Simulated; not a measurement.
# AsH (triplet): from Hartree-Fock to the top rungs at distance As1–H2 = 2.501 Å, cc-pVTZ, part 2 of 2

Gaussian basis; cc-pVTZ, core rule «outside noble gas», up to 14 orbitals frozen. The steps go on from the part before.

### Step 11. CASSCF and NEVPT2, 4 electrons in 4 orbitals

File in.yaml:

```yaml
crystal:
  periodic: [false, false, false]
  atoms:
    - {symbol: As, position_ang: [0.000000, 0.000000, 0.000000]}
    - {symbol: H, position_ang: [0.000000, 0.000000, 2.501000]}
basis:
  gaussian: {orbitals: cc-pVTZ}
magnetization: {spin_polarized: false, initial_magnetization: 2}
correlation: {method: sc_nevpt2, electrons: outside_noble_gas, active_space: {window: {electrons: 4, orbitals: 4}}}
```

On the command line:

```bash
$ dft run in.yaml --threads 1 --pin off --events-out ev --progress --plain --max-ram 4096MiB --backend cpu
```

The program printed:

```text
Functional definition: HF
  name "HF"
  cite "Fock, Z. Phys. 61, 126 (1930) doi:10.1007/BF01340294"
  parent pbe
  exchange = exact_x
  correlation = 0
355 factors; integrals over basis functions are off by at most 2.0e-3 eV
mean field evaluation 1: about -60808.7568 eV, gradient 5.9e0 eV
mean field evaluation 2: about -60808.7565 eV, gradient 5.9e0 eV
mean field evaluation 4: about -60809.1417 eV, gradient 8.6e-1 eV
mean field evaluation 8: about -60809.1466 eV, gradient 9.1e-4 eV
mean field -60809.14662501 eV, -2234.6949205490 hartree, gradient 9.7e-6 eV, S^2 2.000000; 0 other end points of the search recorded, 0 dependent functions left out
reference -60809.14662501 eV, -2234.6949205490 hartree; 18, 16 occupied and 39, 41 virtual orbitals, 355 factors
state -60810.76487115 eV, -2234.7543899980 hartree
state -60810.76487115 eV, -2234.7543899980 hartree; corrected -60812.89241391 eV, -2234.8325757523 hartree
Total energy: -60812.89241391 eV, -2234.8325757523 hartree
```

Wall time 0.69 s (1 thread of AMD EPYC 7R13, shared host).

From the report: 10 determinants; active occupations 1.66, 1.00, 1.00, 0.34.

### Step 12. CASSCF and MRCISD+Q, 6 electrons in 5 orbitals

File in.yaml:

```yaml
crystal:
  periodic: [false, false, false]
  atoms:
    - {symbol: As, position_ang: [0.000000, 0.000000, 0.000000]}
    - {symbol: H, position_ang: [0.000000, 0.000000, 2.501000]}
basis:
  gaussian: {orbitals: cc-pVTZ}
magnetization: {spin_polarized: false, initial_magnetization: 2}
correlation: {method: fic_mrcisd_q, electrons: outside_noble_gas, active_space: {window: {electrons: 6, orbitals: 5}, shells: [{species: As, l: s, shell: 4}, {species: As, l: p, shell: 4}, {species: H, l: s, shell: 1}]}}
```

The command is unchanged.

The program printed, shortened:

```text
Functional definition: HF
  name "HF"
  cite "Fock, Z. Phys. 61, 126 (1930) doi:10.1007/BF01340294"
  parent pbe
[...]
571 factors; integrals over basis functions are off by at most 1.9e-7 eV
[...]
mean field -60809.14662810 eV, -2234.6949206628 hartree, gradient 7.0e-6 eV, S^2 2.000000; 0 other end points of the search recorded, 0 dependent functions left out
reference -60809.14662810 eV, -2234.6949206628 hartree; 18, 16 occupied and 39, 41 virtual orbitals, 571 factors
state -60810.79029672 eV, -2234.7553243703 hartree
contracted CI cycle   1: correlation 0.00000000 eV, 0.0000000000 hartree, residual 1.15e1 eV
contracted CI cycle   2: correlation -2.40346987 eV, -0.0883258887 hartree, residual 1.68e0 eV
contracted CI cycle   3: correlation -2.45952714 eV, -0.0903859554 hartree, residual 3.64e-1 eV
contracted CI cycle   4: correlation -2.46163072 eV, -0.0904632604 hartree, residual 8.61e-2 eV
contracted CI cycle   5: correlation -2.46173759 eV, -0.0904671877 hartree, residual 2.06e-2 eV
contracted CI cycle   6: correlation -2.46174364 eV, -0.0904674102 hartree, residual 5.57e-3 eV
contracted CI cycle   7: correlation -2.46174402 eV, -0.0904674242 hartree, residual 1.26e-3 eV
contracted CI cycle   8: correlation -2.46174404 eV, -0.0904674250 hartree, residual 2.72e-4 eV
state -60810.79029672 eV, -2234.7553243703 hartree; corrected -60813.39373639 eV, -2234.8509990135 hartree
Total energy: -60813.39373639 eV, -2234.8509990135 hartree
Checks for a lower state left out: starts, orbital_swaps
```

It took 1.1 s on 1 thread of AMD EPYC 7R13, shared host.

From the report: 24 determinants; active occupations 2.00, 1.66, 1.00, 1.00, 0.34.

### Step 13. CASSCF and NEVPT2, 6 electrons in 5 orbitals

File in.yaml:

```yaml
crystal:
  periodic: [false, false, false]
  atoms:
    - {symbol: As, position_ang: [0.000000, 0.000000, 0.000000]}
    - {symbol: H, position_ang: [0.000000, 0.000000, 2.501000]}
basis:
  gaussian: {orbitals: cc-pVTZ}
magnetization: {spin_polarized: false, initial_magnetization: 2}
correlation: {method: sc_nevpt2, electrons: outside_noble_gas, active_space: {window: {electrons: 6, orbitals: 5}, shells: [{species: As, l: s, shell: 4}, {species: As, l: p, shell: 4}, {species: H, l: s, shell: 1}]}}
```

Launched as before.

The program printed:

```text
Functional definition: HF
  name "HF"
  cite "Fock, Z. Phys. 61, 126 (1930) doi:10.1007/BF01340294"
  parent pbe
  exchange = exact_x
  correlation = 0
571 factors; integrals over basis functions are off by at most 1.9e-7 eV
mean field evaluation 1: about -60808.7559 eV, gradient 5.9e0 eV
mean field evaluation 2: about -60808.7569 eV, gradient 5.9e0 eV
mean field evaluation 4: about -60809.1404 eV, gradient 8.6e-1 eV
mean field evaluation 8: about -60809.1466 eV, gradient 9.7e-4 eV
mean field -60809.14662810 eV, -2234.6949206628 hartree, gradient 7.0e-6 eV, S^2 2.000000; 0 other end points of the search recorded, 0 dependent functions left out
reference -60809.14662810 eV, -2234.6949206628 hartree; 18, 16 occupied and 39, 41 virtual orbitals, 571 factors
state -60810.79029672 eV, -2234.7553243703 hartree
state -60810.79029672 eV, -2234.7553243703 hartree; corrected -60812.84897970 eV, -2234.8309795743 hartree
Total energy: -60812.84897970 eV, -2234.8309795743 hartree
Checks for a lower state left out: starts, orbital_swaps
```

It took 0.94 s on 1 thread of AMD EPYC 7R13, shared host.

From the report: 24 determinants; active occupations 2.00, 1.66, 1.00, 1.00, 0.34.

### Step 14. Full CI

File in.yaml:

```yaml
crystal:
  periodic: [false, false, false]
  atoms:
    - {symbol: As, position_ang: [0.000000, 0.000000, 0.000000]}
    - {symbol: H, position_ang: [0.000000, 0.000000, 2.501000]}
basis:
  gaussian: {orbitals: cc-pVTZ}
magnetization: {spin_polarized: false, initial_magnetization: 2}
correlation: {method: fci, electrons: outside_noble_gas}
```

On the command line:

```bash
$ dft run in.yaml --threads 2 --pin off --events-out ev --progress --plain --max-ram 24576MiB --backend cuda --devices 0, --max-vram 18GiB
```

The program printed, shortened:

```text
Functional definition: HF
  name "HF"
  cite "Fock, Z. Phys. 61, 126 (1930) doi:10.1007/BF01340294"
  parent pbe
[...]
571 factors; integrals over basis functions are off by at most 1.9e-7 eV
[...]
mean field -60809.14662810 eV, -2234.6949206628 hartree, gradient 7.0e-6 eV, S^2 2.000000; 0 other end points of the search recorded, 0 dependent functions left out
[...]
unrestricted determinant -60810.45644525 eV, -2234.7430555550 hartree, S^2 2.7908
14 core orbitals not correlated: weight in the atoms' cores, before any rotation towards them, 1.000 or more for the frozen orbitals, at most 0.000 for the correlated occupied ones
reference -60809.14662810 eV, -2234.6949206628 hartree; 4, 2 occupied and 39, 41 virtual orbitals, 571 factors
state -60813.40528234 eV, -2234.8514233195 hartree
Total energy: -60813.40528234 eV, -2234.8514233195 hartree
```

Run time: 26 s. Hardware: 1 × H100 (card shared with other runs) with 2 threads of AMD EPYC 7R13, shared host; peak host memory 0.82 GiB.

From the report: 38,045,928 determinants, symmetry A2.

### Step 15. Natural occupations

Natural occupations of the FCI state about the gap (report; correlated orbitals 1 to 10): 1.945, 1.678, 0.988, 0.988, 0.307, 0.013, 0.012, 0.012, 0.012, 0.012. The count of effectively unpaired electrons, Σ n²(2 − n)², is 2.58; a single determinant of this spin has 2.

### Step 16. Misses and costs

The yardstick is full CI for this spin, exact in this basis with these frozen cores. Rows without a time are mean-field rows or come out of runs for another level: lower rungs of the coupled-cluster runs, CASSCF and MRCISD of the multireference runs, or the Hartree-Fock search.

Differences are taken before rounding.

| method | energy from the lowest ROHF (meV) | from FCI (meV) | time |
| --- | --- | --- | --- |
| ROHF | 0.0 | +4258.7 |  |
| UHF | -1309.8 | +2948.8 |  |
| RMP2 | -3010.7 | +1248.0 |  |
| UMP2 | -3411.7 | +846.9 |  |
| CISD | -3792.6 | +466.0 | 0.94 s |
| RCCSD | -3996.1 | +262.6 |  |
| UCCSD | -4040.2 | +218.5 |  |
| RCCSD(T) | -4204.1 | +54.5 | 3 s |
| UCCSD(T) | -4179.4 | +79.3 | 5.5 s |
| BCCD(T) | -4189.3 | +69.3 | 3.6 s |
| RCCSDT | -4245.4 | +13.3 |  |
| UCCSDT | -4258.3 | +0.3 |  |
| RCCSDT(Q) | -4257.5 | +1.2 | 15 s |
| UCCSDT(Q) | -4267.6 | -8.9 | 17 s |
| RCCSDTQ | -4258.6 | +0.1 | 39 s (GPU) |
| CASSCF pair | -1618.2 | +2640.4 |  |
| NEVPT2 pair | -3745.8 | +512.9 | 0.69 s |
| MRCISD pair | -4099.7 | +158.9 |  |
| MRCISD+Q pair | -4244.9 | +13.7 | 1 s |
| CASSCF valence | -1643.7 | +2615.0 |  |
| NEVPT2 valence | -3702.4 | +556.3 | 0.94 s |
| MRCISD valence | -4105.4 | +153.2 |  |
| MRCISD+Q valence | -4247.1 | +11.5 | 1.1 s |
| FCI | -4258.7 | 0 | 26 s (GPU) |

Some runs used a GPU and others CPU threads alone; cost is compared among the CPU runs only.

Among the levels timed on like hardware, those that no quicker one beats, quickest first: NEVPT2 pair (0.69 s, +512.9 meV); CISD (0.94 s, +466.0 meV); MRCISD+Q pair (1 s, +13.7 meV); MRCISD+Q valence (1.1 s, +11.5 meV); RCCSDT(Q) (15 s, +1.2 meV).

### Step 17. Summary of results

This closing draws on all 2 parts.

| quantity | value |
| --- | --- |
| FCI from the ROHF energy | -4.2587 eV |
| RMP2 from FCI | +1248.0 meV |
| UMP2 from FCI | +846.9 meV |
| RCCSD from FCI | +262.6 meV |
| RCCSD(T) from FCI | +54.5 meV |
| UCCSD(T) from FCI | +79.3 meV |
| RCCSDT(Q) from FCI | +1.2 meV |
| UCCSDT(Q) from FCI | -8.9 meV |
| NEVPT2 pair from FCI | +512.9 meV |
| MRCISD+Q pair from FCI | +13.7 meV |
| NEVPT2 valence from FCI | +556.3 meV |
| levels within 1 kcal/mol (43 meV) | RCCSDT, UCCSDT, RCCSDT(Q), UCCSDT(Q), RCCSDTQ, MRCISD+Q pair, MRCISD+Q valence |
| T1 diagnostic | 0.078 |
| effectively unpaired electrons | 2.58 |

What this shows: RCCSD(T) lands +54.5 meV from the yardstick (1.3 % of the correlation energy). CCSD(T) misses by +54.5 meV on the restricted determinant and by +79.3 meV on the unrestricted one; the two need not hold the same state or core. UCCSDT(Q) falls below full CI: unrestricted runs freeze a spin-polarised core, another one than full CI's, and coupled cluster isn't variational. The occupations show static correlation (2.58 effectively unpaired electrons where one determinant has 2). Of the multireference levels listed MRCISD+Q valence comes nearest in total energy (+11.5 meV), which doesn't show that its space is the better one. These misses are within one basis, not against nature; the frozen cores of restricted and unrestricted runs differ, which can shift their rows.

Levels on UHF freeze UHF's core orbitals, full CI those of ROHF, so the U rows can settle a little off it for that reason alone.

With open shells the CI space here admits some higher excitations, so it is larger than plain CISD.

For cost: RCCSDT(Q) gets within 1.2 meV in 15 s; the quickest level in the cost chart, NEVPT2 pair, takes 0.69 s and misses by 512.9 meV.
